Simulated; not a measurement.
**C4H10FIn: a spread of methods and bases**

Aim: run C4H10FIn under a spread of inputs, and see what each costs and gives.

The runs use an electronic-structure code, Gaussian basis; the settings change from run to run.

## 1. The relaxed structure

The geometry comes from an earlier relaxation with PBE0-D4 in a triple-zeta def2 set; it is a stationary point, not always the lowest conformer. In takes a core potential in def2 sets; no spin-orbit term is included.

SMILES `C[CH2][In]([F])[CH2]C`, 16 atoms, charge 0, spin multiplicity 1.

Atoms are counted from 1 here; the program's logs count them from 0.

Bond lengths: C1–C2 1.523 Å, C1–H7 1.091 Å, C1–H8 1.095 Å, C1–H9 1.093 Å, C2–In3 2.148 Å, C2–H10 1.093 Å, C2–H11 1.095 Å, In3–F4 1.989 Å, In3–C5 2.149 Å, C5–C6 1.523 Å, C5–H12 1.093 Å, C5–H13 1.095 Å, C6–H14 1.091 Å, C6–H15 1.092 Å, C6–H16 1.095 Å. Angles: C2–C1–H7 111.7°, C2–C1–H8 111.1°, C2–C1–H9 111.8°, H7–C1–H8 108.0°, H7–C1–H9 106.8°, H8–C1–H9 107.2°, C1–C2–In3 112.5°, C1–C2–H10 111.9°, C1–C2–H11 111.0°, In3–C2–H10 108.9°, In3–C2–H11 105.8°, H10–C2–H11 106.3°, C2–In3–F4 105.7°, C2–In3–C5 148.4°, F4–In3–C5 105.9°, In3–C5–C6 112.6°, In3–C5–H12 108.7°, In3–C5–H13 105.9° and more.

## 2. r2SCAN0/x2c-TZVPPall

This run has charge +1, multiplicity 2, restricted open-shell orbitals, atoms shaken by 0.15 Å, D4 dispersion, relativity set to none.

File in.yaml:

```yaml
crystal:
  periodic: [false, false, false]
  atoms:
    - {symbol: C, position_ang: [2.090028, -2.425693, 0.078834]}
    - {symbol: C, position_ang: [0.675533, -1.812498, -0.125942]}
    - {symbol: In, position_ang: [-0.040434, -0.071039, -0.017098]}
    - {symbol: F, position_ang: [0.805405, 0.321551, 1.881650]}
    - {symbol: C, position_ang: [-1.452577, 1.325066, -0.576451]}
    - {symbol: C, position_ang: [-1.320911, 2.872282, -0.306906]}
    - {symbol: H, position_ang: [2.112132, -2.198109, 1.610503]}
    - {symbol: H, position_ang: [2.372781, -3.116641, 0.049115]}
    - {symbol: H, position_ang: [2.648718, -1.704633, -0.358018]}
    - {symbol: H, position_ang: [0.662388, -2.105801, -1.211727]}
    - {symbol: H, position_ang: [-0.190163, -2.759283, 0.388445]}
    - {symbol: H, position_ang: [-1.711763, 0.842821, -1.951497]}
    - {symbol: H, position_ang: [-2.484344, 1.238217, -0.475609]}
    - {symbol: H, position_ang: [-1.005246, 2.705426, 1.071885]}
    - {symbol: H, position_ang: [-0.246795, 3.176530, -0.521058]}
    - {symbol: H, position_ang: [-2.044803, 3.294460, -0.445899]}
basis:
  gaussian: {orbitals: x2c-TZVPPall}
total_charge: 1
magnetization: {spin_polarized: false, initial_magnetization: 1}
hamiltonian: {xc: {name: r2SCAN0}, dispersion: d4, pseudopotentials: {relativity: none}}
```

Run with:

```console
$ dft run in.yaml --threads 2 --pin off --events-out ev --progress --plain --max-ram 32768MiB --backend cuda --devices 0, --max-vram 18GiB
```

Log:

```text
Functional definition: r2SCAN0
  name "r2SCAN0"
  cite "Bursch, Neugebauer, Ehlert & Grimme, J. Chem. Phys. 156, 134105 (2022) doi:10.1063/5.0086040"
  cite "Furness, Kaplan, Ning, Perdew & Sun, J. Phys. Chem. Lett. 11, 8208 (2020) doi:10.1021/acs.jpclett.0c02405"
  cite "Furness, Kaplan, Ning, Perdew & Sun, J. Phys. Chem. Lett. 11, 9248 (2020) doi:10.1021/acs.jpclett.0c03077"
  parent r2scan
  parameter a = 0.25
  parameter k0 = 0.174
  parameter k1 = 0.065
  parameter a1 = 4.9479
  exchange = (1 - a)*r2scan_x(k0 = k0, k1 = k1, a1 = a1) + a*exact_x
  correlation = r2scan_c
2148 factors; their error is unknown
mean field evaluation 1: about -160364.8321 eV, gradient 1.1e2 eV
mean field evaluation 2: about -160219.8446 eV, gradient 2.6e2 eV
mean field evaluation 4: about -160389.5525 eV, gradient 2.8e1 eV
mean field evaluation 8: about -160392.3922 eV, gradient 4.2e0 eV
mean field evaluation 16: about -160392.4676 eV, gradient 1.1e-1 eV
mean field evaluation 32: about -160391.1290 eV, gradient 2.1e1 eV
mean field evaluation 64: about -160339.9801 eV, gradient 1.1e2 eV
mean field -160392.86190592 eV, -5894.3289568561 hartree, gradient 2.2e-5 eV, S^2 0.750000; 7 other end points of the search recorded, 0 dependent functions left out
reference -160392.86192060 eV, -5894.3289573954 hartree; 46, 45 occupied and 309, 310 virtual orbitals, 2148 factors
WARN: the results are in doubt because the basis set is contracted for relativity, which is off
Total energy: -160392.95688948 eV, -5894.3324474376 hartree
In doubt: the basis set is contracted for relativity, which is off
```

Wall time 22 s (1 × H100 (card shared with other runs) with 2 threads of AMD EPYC 7R13, shared host); peak host memory 1.1 GiB.

## 3. PBE0/def2-TZVP

File in.yaml:

```yaml
crystal:
  periodic: [false, false, false]
  atoms:
    - {symbol: C, position_ang: [2.007040, -2.239070, 0.292574]}
    - {symbol: C, position_ang: [0.585736, -2.108251, -0.238392]}
    - {symbol: In, position_ang: [-0.231591, -0.145606, 0.071324]}
    - {symbol: F, position_ang: [0.738171, 0.600847, 1.639702]}
    - {symbol: C, position_ang: [-1.642738, 1.363009, -0.519478]}
    - {symbol: C, position_ang: [-1.245560, 2.754512, -0.045686]}
    - {symbol: H, position_ang: [2.076029, -1.935319, 1.338549]}
    - {symbol: H, position_ang: [2.362587, -3.271771, 0.216206]}
    - {symbol: H, position_ang: [2.707532, -1.613336, -0.265780]}
    - {symbol: H, position_ang: [0.523066, -2.354131, -1.301253]}
    - {symbol: H, position_ang: [-0.090868, -2.797195, 0.277522]}
    - {symbol: H, position_ang: [-1.765858, 1.321649, -1.604551]}
    - {symbol: H, position_ang: [-2.603149, 1.060232, -0.090209]}
    - {symbol: H, position_ang: [-1.068658, 2.779247, 1.030678]}
    - {symbol: H, position_ang: [-0.325832, 3.098370, -0.524271]}
    - {symbol: H, position_ang: [-2.025898, 3.486813, -0.276925]}
basis:
  gaussian: {orbitals: def2-TZVP}
hamiltonian: {xc: {name: PBE0}}
```

Run with:

```console
$ dft run in.yaml --threads 2 --pin off --events-out ev --progress --plain --max-ram 32768MiB --backend cpu
```

Log:

```text
Functional definition: PBE0
  name "PBE0"
  cite "Adamo & Barone, J. Chem. Phys. 110, 6158 (1999) doi:10.1063/1.478522"
  cite "Perdew, Burke & Ernzerhof, Phys. Rev. Lett. 77, 3865 (1996) doi:10.1103/PhysRevLett.77.3865"
  parent pbe
  parameter a = 0.25
  parameter kappa = 0.804
  parameter beta = 0.06672455060314922
  exchange = (1 - a)*pbe_x(kappa = kappa, mu = beta*pi^2/3) + a*exact_x
  correlation = pbe_c(beta = beta)
1797 factors; their error is unknown
mean field evaluation 1: about -12179.6257 eV, gradient 9.1e1 eV
mean field evaluation 2: about -12161.1811 eV, gradient 1.3e2 eV
mean field evaluation 4: about -12197.5133 eV, gradient 7.8e0 eV
mean field evaluation 8: about -12197.6216 eV, gradient 8.9e-2 eV
mean field evaluation 16: about -12197.6519 eV, gradient 1.1e-4 eV
mean field -12197.65194620 eV, -448.2554411573 hartree, gradient 2.6e-5 eV, S^2 0.000000; 0 other end points of the search recorded, 0 dependent functions left out
reference -12197.65199596 eV, -448.2554429860 hartree; 32, 32 occupied and 233, 233 virtual orbitals, 1797 factors
Total energy: -12197.65199596 eV, -448.2554429860 hartree
```

It took 6 s on 2 threads of AMD EPYC 7R13, shared host; peak memory 0.63 GiB.

## 4. B97/def2-SVPD

This run has charge -1, multiplicity 2, restricted open-shell orbitals.

Edit in.yaml of step 3 so:

```diff
@@ -20,3 +20,5 @@
 basis:
-  gaussian: {orbitals: def2-TZVP}
-hamiltonian: {xc: {name: PBE0}}
+  gaussian: {orbitals: def2-SVPD}
+total_charge: -1
+magnetization: {spin_polarized: false, initial_magnetization: 1}
+hamiltonian: {xc: {name: B97}}
```

The command is unchanged.

Log, cut to the lines that bear on the results:

```text
Functional definition: B97
  name "B97"
  cite "Becke, J. Chem. Phys. 107, 8554 (1997) doi:10.1063/1.475007"
[...]
      + integral(e_c_pw_opposite_spin*poly(b97_u_opposite, cos0, cos1, cos2))
1885 factors; their error is unknown
[...]
mean field -12195.70960255 eV, -448.1840613448 hartree, gradient 8.9e-6 eV, S^2 0.750000; 5 other end points of the search recorded, 0 dependent functions left out
reference -12195.70968713 eV, -448.1840644529 hartree; 33, 32 occupied and 182, 183 virtual orbitals, 1885 factors
Total energy: -12195.70968713 eV, -448.1840644529 hartree
```

Run time: 1.7 min. Hardware: 2 threads of AMD EPYC 7R13, shared host; peak memory 1.3 GiB.

## 5. rPW86-PBE/def2-TZVPP

Options: multiplicity 3, D3(BJ) with three-body dispersion.

Edit in.yaml of step 4 so:

```diff
@@ -20,5 +20,5 @@
 basis:
-  gaussian: {orbitals: def2-SVPD}
-total_charge: -1
-magnetization: {spin_polarized: false, initial_magnetization: 1}
-hamiltonian: {xc: {name: B97}}
+  gaussian: {orbitals: def2-TZVPP}
+magnetization: {spin_polarized: true, initial_magnetization: 2}
+hamiltonian: {xc: {name: rPW86-PBE}, dispersion: d3bjatm}
+output: {forces: true}
```

Run with:

```console
$ dft run in.yaml --threads 2 --pin off --events-out ev --progress --plain --max-ram 32768MiB --backend cuda --devices 0, --max-vram 18GiB
```

Log, cut to the lines that bear on the results:

```text
Functional definition: rPW86-PBE
  name "rPW86-PBE"
  cite "Murray, Lee & Langreth, J. Chem. Theory Comput. 5, 2754 (2009) doi:10.1021/ct900365q"
  cite "Perdew, Burke & Ernzerhof, Phys. Rev. Lett. 77, 3865 (1996) doi:10.1103/PhysRevLett.77.3865"
  parent pbe
[...]
1854 factors; their error is unknown
[...]
mean field -12221.83418686 eV, -449.1441221102 hartree, gradient 2.9e-6 eV, S^2 2.003953; 12 other end points of the search recorded, 0 dependent functions left out
[...]
reference -12221.83437212 eV, -449.1441289186 hartree; 33, 31 occupied and 312, 314 virtual orbitals, 1854 factors
Total energy: -12222.15075947 eV, -449.1557559390 hartree
Atom 0 at     2.007040    -2.239070     0.292574 Å, force    -0.190655     0.990864     0.066148 eV/Å
Atom 1 at     0.585736    -2.108251    -0.238392 Å, force     0.751053    -2.694564    -0.338893 eV/Å
[...]
Atom 6 at     2.076029    -1.935319     1.338549 Å, force     0.007464    -0.081370     0.120483 eV/Å
Atom 7 at     2.362587    -3.271771     0.216206 Å, force    -0.171255    -0.311681    -0.092230 eV/Å
Atom 8 at     2.707532    -1.613336    -0.265780 Å, force     0.041038     0.048403    -0.106972 eV/Å
Atom 9 at     0.523066    -2.354131    -1.301253 Å, force    -0.076090     0.436153    -0.123012 eV/Å
Atom 10 at    -0.090868    -2.797195     0.277522 Å, force    -0.145067     0.301944     0.195585 eV/Å
Atom 11 at    -1.765858     1.321649    -1.604551 Å, force     0.381140    -0.245885    -0.056209 eV/Å
Atom 12 at    -2.603149     1.060232    -0.090209 Å, force     0.189389    -0.229905     0.243372 eV/Å
Atom 13 at    -1.068658     2.779247     1.030678 Å, force    -0.085978     0.046223     0.118544 eV/Å
Atom 14 at    -0.325832     3.098370    -0.524271 Å, force     0.078510     0.016851    -0.108056 eV/Å
Atom 15 at    -2.025898     3.486813    -0.276925 Å, force    -0.334054    -0.042550    -0.133170 eV/Å
Dipole moment:    -0.392246    -0.290294    -0.517764 e Å
```

Wall time 25 s (1 × H100 (card shared with other runs) with 2 threads of AMD EPYC 7R13, shared host); peak host memory 1.2 GiB.

Largest force 2.821 eV/Å, dipole 3.42 D, ⟨S²⟩ 2.004.

## 6. BCCD(T)/def2-SVP

This run has a point charge of 2.00 e beside it, high accuracy, the search for lower states set to light.

Edit in.yaml of step 5 so:

```diff
@@ -20,5 +20,6 @@
 basis:
-  gaussian: {orbitals: def2-TZVPP}
-magnetization: {spin_polarized: true, initial_magnetization: 2}
-hamiltonian: {xc: {name: rPW86-PBE}, dispersion: d3bjatm}
-output: {forces: true}
+  gaussian: {orbitals: def2-SVP, point_charges: [{charge: 2.00, position_ang: [6.066, 0.907, 0.005]}]}
+hamiltonian: {xc: {name: HF}}
+correlation: {method: bccd_t}
+accuracy: high
+scf: {lower_state_search: light}
```

The command is unchanged.

Log, cut to the lines that bear on the results:

```text
Functional definition: HF
  name "HF"
  cite "Fock, Z. Phys. 61, 126 (1930) doi:10.1007/BF01340294"
  parent pbe
[...]
3711 factors; integrals over basis functions are off by at most 2.9e-8 eV
[...]
mean field -12129.99525597 eV, -445.7691036508 hartree, gradient 4.5e-8 eV, S^2 0.000000; 0 other end points of the search recorded, 0 dependent functions left out
9 core orbitals not correlated: weight in the atoms' cores, before any rotation towards them, 1.000 or more for the frozen orbitals, at most 0.000 for the correlated occupied ones
reference -12129.99525597 eV, -445.7691036508 hartree; 23, 23 occupied and 114, 114 virtual orbitals, 3711 factors
second order -23.38030255 eV of doubles, -0.00000000 eV of singles
cycle   1  -24.39179466 eV  change    -1.0e0 eV  update   1.1e-1
[...]
cycle  22  -25.10384515 eV  change   -2.0e-9 eV  update   1.3e-9
perturbative correction -0.74661228 eV, -0.0274374953 hartree
Total energy: -12155.84571340 eV, -446.7190904395 hartree
```

It took 16 s on 1 × H100 (card shared with other runs) with 2 threads of AMD EPYC 7R13, shared host; peak host memory 0.95 GiB.

(Part 1 of 2 ends here.)
